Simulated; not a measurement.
# GeAs+ (triplet): one geometry, many settings

What do other methods and options give for GeAs+ (triplet) at this geometry, and how long do they take?

Computed with an electronic-structure code, Gaussian basis. Level: the settings change from run to run.

15 further runs of the same task are left out: 7 that didn't finish, 8 set aside as unsound or not needed. Runs told in other sessions of the task aren't counted.

**1. What is computed**

The geometry is a PBE0/def2-TZVP stationary point (not a proven minimum). No spin-orbit coupling is included. The filled d shell of Ge, As may be among the frozen orbitals whatever the setting's name suggests.

2 atoms, charge 1, spin multiplicity 3.

Atoms are counted from 1 here; the program's logs count them from 0.

Bond lengths: Ge1–As2 2.405 Å.

**2. CCSD on ROHF/aug-cc-pVDZ**

File in.yaml:

```yaml
crystal:
  periodic: [false, false, false]
  atoms:
    - {symbol: Ge, position_ang: [0.000000, 0.000000, 0.000000]}
    - {symbol: As, position_ang: [0.000000, 0.000000, 2.405300]}
basis:
  gaussian: {orbitals: aug-cc-pVDZ}
total_charge: 1
magnetization: {spin_polarized: false, initial_magnetization: 2}
correlation: {method: ccsd, electrons: outside_noble_gas}
```

On the command line:

```
$ dft run in.yaml --threads 1 --pin off --events-out ev --progress --plain --max-ram 2393MiB
```

Standard output:

```text
Functional definition: HF
  name "HF"
  cite "Fock, Z. Phys. 61, 126 (1930) doi:10.1007/BF01340294"
  parent pbe
  exchange = exact_x
  correlation = 0
838 factors; integrals over basis functions are off by at most 5.7e-4 eV
mean field evaluation 1: about -117257.5118 eV, gradient 1.3e1 eV
mean field evaluation 2: about -117257.5120 eV, gradient 1.3e1 eV
mean field evaluation 4: about -117258.7041 eV, gradient 1.4e0 eV
mean field evaluation 8: about -117258.7646 eV, gradient 2.8e-1 eV
mean field evaluation 16: about -117258.7708 eV, gradient 2.6e-3 eV
mean field evaluation 32: about -117258.7369 eV, gradient 7.0e-1 eV
mean field evaluation 64: about -117258.7708 eV, gradient 1.7e-6 eV
mean field evaluation 96: about -117259.9695 eV, gradient 2.3e-1 eV
mean field evaluation 128: about -117258.7708 eV, gradient 2.0e-2 eV
mean field evaluation 160: about -117256.3525 eV, gradient 4.9e-1 eV
mean field evaluation 192: about -117256.4646 eV, gradient 6.0e-3 eV
mean field evaluation 224: about -117255.6011 eV, gradient 4.8e-3 eV
mean field evaluation 256: about -117257.1063 eV, gradient 1.6e1 eV
mean field evaluation 288: about -117257.2335 eV, gradient 3.7e-3 eV
mean field evaluation 320: about -117256.4039 eV, gradient 2.0e0 eV
mean field evaluation 352: about -117255.6022 eV, gradient 4.7e-1 eV
mean field evaluation 384: about -117255.9068 eV, gradient 1.2e0 eV
mean field evaluation 416: about -117255.4171 eV, gradient 2.4e0 eV
mean field evaluation 448: about -117258.7708 eV, gradient 4.4e-3 eV
mean field evaluation 480: about -117256.3504 eV, gradient 4.5e-2 eV
mean field evaluation 512: about -117256.3503 eV, gradient 8.1e-3 eV
mean field evaluation 544: about -117255.9201 eV, gradient 1.7e-1 eV
mean field -117259.97132336 eV, -4309.2244644703 hartree, gradient 2.5e-6 eV, S^2 2.000000; 9 other end points of the search recorded, 0 dependent functions left out
mean field evaluation 576: about -117258.1856 eV, gradient 9.3e0 eV
mean field evaluation 608: about -117259.9696 eV, gradient 8.4e-1 eV
mean field evaluation 640: about -117259.5231 eV, gradient 1.7e-3 eV
determinant -117259.97132336 eV, -4309.2244644703 hartree, with singles and doubles -117264.14040489 eV, -4309.3776753906 hartree
determinant -117258.77082636 eV, -4309.1803470193 hartree, with singles and doubles -117263.49436000 eV, -4309.3539336788 hartree
determinant -117257.23345806 eV, -4309.1238497762 hartree, with singles and doubles -117261.21825285 eV, -4309.2702882837 hartree
28 core orbitals not correlated: weight in the atoms' cores, before any rotation towards them, 1.000 or more for the frozen orbitals, at most 0.000 for the correlated occupied ones
reference -117259.97132336 eV, -4309.2244644703 hartree; 5, 3 occupied and 39, 41 virtual orbitals, 838 factors
second order -3.28409456 eV of doubles, -0.06523574 eV of singles
cycle   1  -4.16161505 eV  change   -7.5e-2 eV  update   1.4e-2
cycle   2  -4.16519412 eV  change   -3.6e-3 eV  update   4.0e-3
cycle   3  -4.16618448 eV  change   -9.9e-4 eV  update   1.2e-3
cycle   4  -4.16668097 eV  change   -5.0e-4 eV  update   4.9e-4
cycle   5  -4.16691111 eV  change   -2.3e-4 eV  update   2.6e-4
cycle   6  -4.16700409 eV  change   -9.3e-5 eV  update   1.1e-4
cycle   7  -4.16700744 eV  change   -3.3e-6 eV  update   3.7e-5
cycle   8  -4.16700389 eV  change    3.5e-6 eV  update   1.3e-5
cycle   9  -4.16700212 eV  change    1.8e-6 eV  update   4.5e-6
Total energy: -117264.13832548 eV, -4309.3775989736 hartree
```

It took 34 s on 1 thread of Arm Neoverse V1, shared host.

From the report: correlation -4.1670 eV; T1 0.030; largest double amplitude 0.06.

**3. BCCD(T) on ROHF/STO-3G**

File in.yaml:

```yaml
crystal:
  periodic: [false, false, false]
  atoms:
    - {symbol: Ge, position_ang: [0.000000, 0.000000, 0.000000]}
    - {symbol: As, position_ang: [0.000000, 0.000000, 2.405300]}
basis:
  gaussian: {orbitals: STO-3G}
total_charge: 1
magnetization: {spin_polarized: false, initial_magnetization: 2}
correlation: {method: bccd_t, electrons: valence}
accuracy: high
```

The command is unchanged.

Standard output:

```text
Functional definition: HF
  name "HF"
  cite "Fock, Z. Phys. 61, 126 (1930) doi:10.1007/BF01340294"
  parent pbe
  exchange = exact_x
  correlation = 0
436 factors; integrals over basis functions are off by at most 1.2e-8 eV
mean field evaluation 1: about -115941.6825 eV, gradient 9.3e0 eV
mean field evaluation 2: about -115941.7117 eV, gradient 9.3e0 eV
mean field evaluation 4: about -115942.3330 eV, gradient 2.4e0 eV
mean field evaluation 8: about -115942.4181 eV, gradient 3.8e-4 eV
mean field evaluation 16: about -115942.3041 eV, gradient 2.4e0 eV
mean field evaluation 32: about -115940.8801 eV, gradient 1.1e-4 eV
mean field evaluation 64: about -115934.5139 eV, gradient 8.1e0 eV
mean field evaluation 96: about -115940.8785 eV, gradient 1.3e-2 eV
mean field evaluation 128: about -115939.8766 eV, gradient 3.0e-2 eV
mean field evaluation 160: about -115939.0535 eV, gradient 1.1e-1 eV
mean field evaluation 192: about -115940.8802 eV, gradient 2.8e-2 eV
mean field evaluation 224: about -115939.0521 eV, gradient 1.3e-3 eV
mean field evaluation 256: about -115938.7581 eV, gradient 2.7e-2 eV
mean field evaluation 288: about -115942.4193 eV, gradient 4.3e-2 eV
mean field evaluation 320: about -115938.7827 eV, gradient 1.6e0 eV
mean field evaluation 352: about -115939.0521 eV, gradient 1.9e-4 eV
mean field evaluation 384: about -115939.0537 eV, gradient 1.5e-1 eV
mean field evaluation 416: about -115934.8634 eV, gradient 4.6e-2 eV
mean field -115942.41779935 eV, -4260.8052655326 hartree, gradient 1.4e-8 eV, S^2 2.000000; 12 other end points of the search recorded, 0 dependent functions left out
mean field evaluation 448: about -115940.7701 eV, gradient 1.2e-1 eV
mean field evaluation 480: about -115940.6162 eV, gradient 5.0e0 eV
determinant -115942.41779935 eV, -4260.8052655326 hartree, with singles and doubles -115944.07064540 eV, -4260.8660065047 hartree
determinant -115940.87852051 eV, -4260.7486980788 hartree, with singles and doubles -115943.71782008 eV, -4260.8530404132 hartree
determinant -115939.87663586 eV, -4260.7118794967 hartree, with singles and doubles -115941.14630726 eV, -4260.7585390603 hartree
determinant -115939.05210655 eV, -4260.6815786037 hartree, with singles and doubles -115940.42726133 eV, -4260.7321146098 hartree
determinant -115934.87224622 eV, -4260.5279715698 hartree, with singles and doubles -115938.86564801 eV, -4260.6747263786 hartree
determinant -115942.41779935 eV, -4260.8052655326 hartree, with singles and doubles -115944.07002263 eV, -4260.8659836183 hartree
determinant -115940.87852051 eV, -4260.7486980788 hartree, with singles and doubles -115943.72164682 eV, -4260.8531810435 hartree
18 core orbitals not correlated: weight in the atoms' cores, before any rotation towards them, 1.000 or more for the frozen orbitals, at most 0.000 for the correlated occupied ones
reference -115942.41779935 eV, -4260.8052655326 hartree; 15, 13 occupied and 3, 5 virtual orbitals, 436 factors
second order -1.08310220 eV of doubles, -0.02142500 eV of singles
cycle   1  -1.64208625 eV  change    1.0e-2 eV  update   2.1e-2
cycle   2  -1.63279247 eV  change    9.3e-3 eV  update   3.4e-3
cycle   3  -1.63151086 eV  change    1.3e-3 eV  update   1.5e-3
cycle   4  -1.63096165 eV  change    5.5e-4 eV  update   6.4e-4
cycle   5  -1.63099932 eV  change   -3.8e-5 eV  update   2.9e-4
cycle   6  -1.63099399 eV  change    5.3e-6 eV  update   1.1e-4
cycle   7  -1.63097415 eV  change    2.0e-5 eV  update   3.7e-5
cycle   8  -1.63095714 eV  change    1.7e-5 eV  update   1.5e-5
cycle   9  -1.63095320 eV  change    3.9e-6 eV  update   5.0e-6
cycle  10  -1.63095247 eV  change    7.2e-7 eV  update   2.3e-6
cycle  11  -1.63095246 eV  change    1.4e-8 eV  update   9.1e-7
cycle  12  -1.63095248 eV  change   -2.2e-8 eV  update   4.1e-7
cycle  13  -1.63095233 eV  change    1.6e-7 eV  update   2.2e-7
cycle  14  -1.63095240 eV  change   -7.2e-8 eV  update   1.1e-7
cycle  15  -1.63095230 eV  change    1.0e-7 eV  update   6.0e-8
cycle  16  -1.63095232 eV  change   -2.5e-8 eV  update   2.8e-8
cycle  17  -1.63095232 eV  change    1.5e-9 eV  update   6.1e-8
cycle  18  -1.63095231 eV  change    1.1e-8 eV  update   3.2e-8
cycle  19  -1.63095231 eV  change    2.7e-9 eV  update   1.4e-8
cycle  20  -1.63095231 eV  change   1.5e-10 eV  update   6.9e-9
cycle  21  -1.63095231 eV  change   -1.5e-9 eV  update   3.4e-9
perturbative correction -0.07692784 eV, -0.0028270459 hartree
Total energy: -115944.12567949 eV, -4260.8680289703 hartree
```

Wall time 6 s (1 thread of Arm Neoverse V1, shared host).

From the report: correlation -1.7079 eV; largest double amplitude 0.09.

**4. CISD/cc-pVTZ**

File in.yaml:

```yaml
crystal:
  periodic: [false, false, false]
  atoms:
    - {symbol: Ge, position_ang: [0.000000, 0.000000, 0.000000]}
    - {symbol: As, position_ang: [0.000000, 0.000000, 2.405300]}
basis:
  gaussian: {orbitals: cc-pVTZ}
total_charge: 1
magnetization: {spin_polarized: false, initial_magnetization: 2}
hamiltonian: {pseudopotentials: {relativity: scalar}}
correlation: {active_space: {ras: {orbitals: [3, 2, 53], electrons: 8, max_holes: 2, max_particles: 2}, fixed_orbitals: true}}
output: {forces: true}
```

Same command.

Standard output:

```text
Functional definition: HF
  name "HF"
  cite "Fock, Z. Phys. 61, 126 (1930) doi:10.1007/BF01340294"
  parent pbe
  exchange = exact_x
  correlation = 0
579 factors; integrals over basis functions are off by at most 9.1e-4 eV
mean field evaluation 1: about -118256.1465 eV, gradient 1.5e1 eV
mean field evaluation 2: about -118256.1895 eV, gradient 1.5e1 eV
mean field evaluation 4: about -118257.4700 eV, gradient 1.9e0 eV
mean field evaluation 8: about -118257.5220 eV, gradient 5.5e-1 eV
mean field evaluation 16: about -118257.5397 eV, gradient 2.0e-2 eV
mean field evaluation 32: about -118258.6857 eV, gradient 1.9e-4 eV
mean field evaluation 64: about -118250.9663 eV, gradient 1.5e-4 eV
mean field evaluation 96: about -118258.5714 eV, gradient 2.2e0 eV
mean field evaluation 128: about -118255.9989 eV, gradient 3.5e-1 eV
mean field evaluation 160: about -118257.5397 eV, gradient 6.8e-4 eV
mean field -118258.68570162 eV, -4345.9265409185 hartree, gradient 1.9e-6 eV, S^2 2.000000; 12 other end points of the search recorded, 0 dependent functions left out
reference -118258.68570162 eV, -4345.9265409185 hartree; 33, 31 occupied and 53, 55 virtual orbitals, 579 factors
state -118263.23307928 eV, -4346.0936539651 hartree
the calculation of the forces begins
Total energy: -118263.23307928 eV, -4346.0936539651 hartree
Relativity: scalar
Atom 0 at     0.000000     0.000000     0.000000 Å, force    -0.000000    -0.000000     0.354703 eV/Å
Atom 1 at     0.000000     0.000000     2.405300 Å, force     0.000000     0.000000    -0.354703 eV/Å
Dipole moment:     0.000000     0.000000    -0.380510 e Å
```

Wall time 19 s (1 thread of Arm Neoverse V1, shared host); peak memory 0.39 GiB.

From the report: 59,504 determinants.

**5. CCSD on UHF/cc-pVTZ**

File in.yaml:

```yaml
crystal:
  periodic: [false, false, false]
  atoms:
    - {symbol: Ge, position_ang: [0.000000, 0.000000, 0.000000]}
    - {symbol: As, position_ang: [0.000000, 0.000000, 2.405300]}
basis:
  gaussian: {orbitals: cc-pVTZ}
total_charge: 1
magnetization: {spin_polarized: true, initial_magnetization: 2}
hamiltonian: {pseudopotentials: {relativity: none}}
correlation: {method: ccsd, electrons: outside_noble_gas}
output: {forces: true}
```

The command is unchanged.

Standard output:

```text
Functional definition: HF
  name "HF"
  cite "Fock, Z. Phys. 61, 126 (1930) doi:10.1007/BF01340294"
  parent pbe
  exchange = exact_x
  correlation = 0
574 factors; integrals over basis functions are off by at most 9.0e-4 eV
mean field evaluation 1: about -117261.1616 eV, gradient 1.3e1 eV
mean field evaluation 2: about -117261.2069 eV, gradient 1.3e1 eV
mean field evaluation 4: about -117262.7609 eV, gradient 1.9e0 eV
mean field evaluation 8: about -117262.8752 eV, gradient 7.4e-1 eV
mean field evaluation 16: about -117263.3540 eV, gradient 1.6e-3 eV
mean field evaluation 32: about -117261.1615 eV, gradient 1.3e1 eV
mean field evaluation 64: about -117262.8081 eV, gradient 3.0e-5 eV
mean field evaluation 96: about -117263.3540 eV, gradient 1.7e-6 eV
mean field evaluation 128: about -117263.7708 eV, gradient 8.8e-1 eV
mean field evaluation 160: about -117263.8471 eV, gradient 3.9e-1 eV
mean field evaluation 192: about -117263.3540 eV, gradient 1.8e-3 eV
mean field evaluation 224: about -117262.8141 eV, gradient 1.5e0 eV
mean field evaluation 256: about -117263.8737 eV, gradient 2.5e-6 eV
mean field evaluation 288: about -117262.2212 eV, gradient 7.3e-4 eV
mean field evaluation 320: about -117260.0652 eV, gradient 9.4e-1 eV
mean field evaluation 352: about -117263.0168 eV, gradient 3.2e-4 eV
mean field evaluation 384: about -117259.6411 eV, gradient 1.9e-1 eV
mean field evaluation 416: about -117261.2671 eV, gradient 3.9e-3 eV
mean field evaluation 448: about -117259.0870 eV, gradient 9.0e0 eV
mean field evaluation 480: about -117260.0323 eV, gradient 4.1e-3 eV
mean field evaluation 512: about -117263.8585 eV, gradient 6.1e-1 eV
mean field evaluation 544: about -117262.2212 eV, gradient 5.3e-4 eV
mean field evaluation 576: about -117262.8073 eV, gradient 1.0e-1 eV
mean field evaluation 608: about -117262.1457 eV, gradient 1.3e-2 eV
mean field evaluation 640: about -117261.2671 eV, gradient 1.9e-2 eV
mean field evaluation 672: about -117263.3540 eV, gradient 1.5e-3 eV
mean field evaluation 704: about -117263.0168 eV, gradient 2.6e-3 eV
mean field evaluation 736: about -117260.5627 eV, gradient 5.0e-2 eV
mean field evaluation 768: about -117259.2006 eV, gradient 9.4e0 eV
mean field evaluation 800: about -117260.0043 eV, gradient 5.9e-1 eV
mean field evaluation 832: about -117259.5286 eV, gradient 1.1e-2 eV
mean field evaluation 864: about -117262.8081 eV, gradient 8.9e-6 eV
mean field evaluation 896: about -117263.8729 eV, gradient 1.1e-1 eV
mean field evaluation 928: about -117263.3285 eV, gradient 5.6e-1 eV
mean field evaluation 960: about -117257.9391 eV, gradient 2.0e-2 eV
mean field evaluation 992: about -117261.8804 eV, gradient 3.5e0 eV
mean field evaluation 1024: about -117260.2838 eV, gradient 1.5e-3 eV
mean field evaluation 1056: about -117261.2669 eV, gradient 6.9e-2 eV
mean field evaluation 1088: about -117260.5617 eV, gradient 1.8e-1 eV
mean field evaluation 1120: about -117260.1381 eV, gradient 8.4e-2 eV
mean field evaluation 1152: about -117260.5628 eV, gradient 1.9e-3 eV
mean field evaluation 1184: about -117260.0513 eV, gradient 4.3e-2 eV
mean field evaluation 1216: about -117260.0322 eV, gradient 1.7e-2 eV
mean field evaluation 1248: about -117258.3566 eV, gradient 1.3e1 eV
mean field evaluation 1280: about -117262.8099 eV, gradient 5.2e-1 eV
mean field evaluation 1312: about -117263.8737 eV, gradient 2.7e-4 eV
mean field evaluation 1344: about -117263.3540 eV, gradient 9.3e-4 eV
mean field evaluation 1376: about -117262.8480 eV, gradient 2.0e0 eV
mean field evaluation 1408: about -117263.0066 eV, gradient 3.5e-1 eV
mean field evaluation 1440: about -117262.2133 eV, gradient 4.1e-1 eV
mean field evaluation 1472: about -117262.2212 eV, gradient 6.0e-3 eV
mean field evaluation 1504: about -117262.1456 eV, gradient 4.0e-2 eV
mean field evaluation 1536: about -117260.4254 eV, gradient 1.5e0 eV
mean field evaluation 1568: about -117262.3641 eV, gradient 1.0e0 eV
mean field evaluation 1600: about -117261.2671 eV, gradient 2.6e-3 eV
mean field evaluation 1632: about -117263.0168 eV, gradient 2.0e-2 eV
mean field evaluation 1664: about -117260.5628 eV, gradient 1.3e-2 eV
mean field evaluation 1696: about -117259.0690 eV, gradient 1.5e1 eV
mean field evaluation 1728: about -117262.8080 eV, gradient 4.6e-2 eV
mean field evaluation 1760: about -117263.7303 eV, gradient 2.4e0 eV
mean field evaluation 1792: about -117263.0168 eV, gradient 2.5e-3 eV
mean field evaluation 1824: about -117263.3391 eV, gradient 5.5e-1 eV
mean field evaluation 1856: about -117263.0168 eV, gradient 9.4e-4 eV
mean field -117263.87367878 eV, -4309.3678733868 hartree, gradient 2.5e-6 eV, S^2 2.015657; 20 other end points of the search recorded, 0 dependent functions left out
determinant -117263.87367878 eV, -4309.3678733868 hartree, with singles and doubles -117268.65693591 eV, -4309.5436548443 hartree
determinant -117263.35395252 eV, -4309.3487737990 hartree, with singles and doubles -117267.97565795 eV, -4309.5186183407 hartree
determinant -117263.01682980 eV, -4309.3363847674 hartree, with singles and doubles -117267.90584166 eV, -4309.5160526395 hartree
determinant -117262.80811862 eV, -4309.3287147730 hartree, with singles and doubles -117268.03301154 eV, -4309.5207260463 hartree
determinant -117262.22119827 eV, -4309.3071458483 hartree, with singles and doubles -117266.36480044 eV, -4309.4594204193 hartree
determinant -117262.14568429 eV, -4309.3043707606 hartree, with singles and doubles -117266.23191034 eV, -4309.4545367980 hartree
determinant -117261.26714007 eV, -4309.2720848561 hartree, with singles and doubles -117265.78614638 eV, -4309.4381552747 hartree
determinant -117260.56283287 eV, -4309.2462020436 hartree, with singles and doubles -117265.27707980 eV, -4309.4194474230 hartree
28 core orbitals not correlated: weight in the atoms' cores, before any rotation towards them, 1.000 or more for the frozen orbitals, at most 0.000 for the correlated occupied ones
reference -117263.87367878 eV, -4309.3678733868 hartree; 5, 3 occupied and 53, 55 virtual orbitals, 574 factors
second order -3.92030370 eV of doubles, -0.00000000 eV of singles
cycle   1  -4.72024220 eV  change   -2.4e-1 eV  update   1.8e-2
cycle   2  -4.72775816 eV  change   -7.5e-3 eV  update   4.0e-3
cycle   3  -4.72892031 eV  change   -1.2e-3 eV  update   1.4e-3
cycle   4  -4.72996635 eV  change   -1.0e-3 eV  update   6.4e-4
cycle   5  -4.73023778 eV  change   -2.7e-4 eV  update   3.7e-4
cycle   6  -4.73032446 eV  change   -8.7e-5 eV  update   1.5e-4
cycle   7  -4.73035540 eV  change   -3.1e-5 eV  update   5.0e-5
cycle   8  -4.73035055 eV  change    4.9e-6 eV  update   1.4e-5
cycle   9  -4.73034606 eV  change    4.5e-6 eV  update   4.6e-6
cycle  10  -4.73034586 eV  change    2.0e-7 eV  update   1.7e-6
cycle  11  -4.73034605 eV  change   -2.0e-7 eV  update   7.4e-7
cycle  12  -4.73034617 eV  change   -1.1e-7 eV  update   2.8e-7
cycle  13  -4.73034612 eV  change    5.2e-8 eV  update   1.1e-7
cycle  14  -4.73034611 eV  change    9.3e-9 eV  update   5.0e-8
the calculation of the forces begins
Total energy: -117268.60402489 eV, -4309.5417103999 hartree
Atom 0 at     0.000000     0.000000     0.000000 Å, force    -0.000000     0.000000    -0.188050 eV/Å
Atom 1 at     0.000000     0.000000     2.405300 Å, force    -0.000000    -0.000000     0.188050 eV/Å
Dipole moment:     0.000000     0.000000    -0.362582 e Å
```

Wall time 89 s (1 thread of Arm Neoverse V1, shared host); peak memory 0.26 GiB.

From the report: ⟨S²⟩ of the determinant 2.016 (pure triplet: 2.00); correlation -4.7303 eV; T1 0.030; largest double amplitude 0.06.

[end of part 1 of 2]
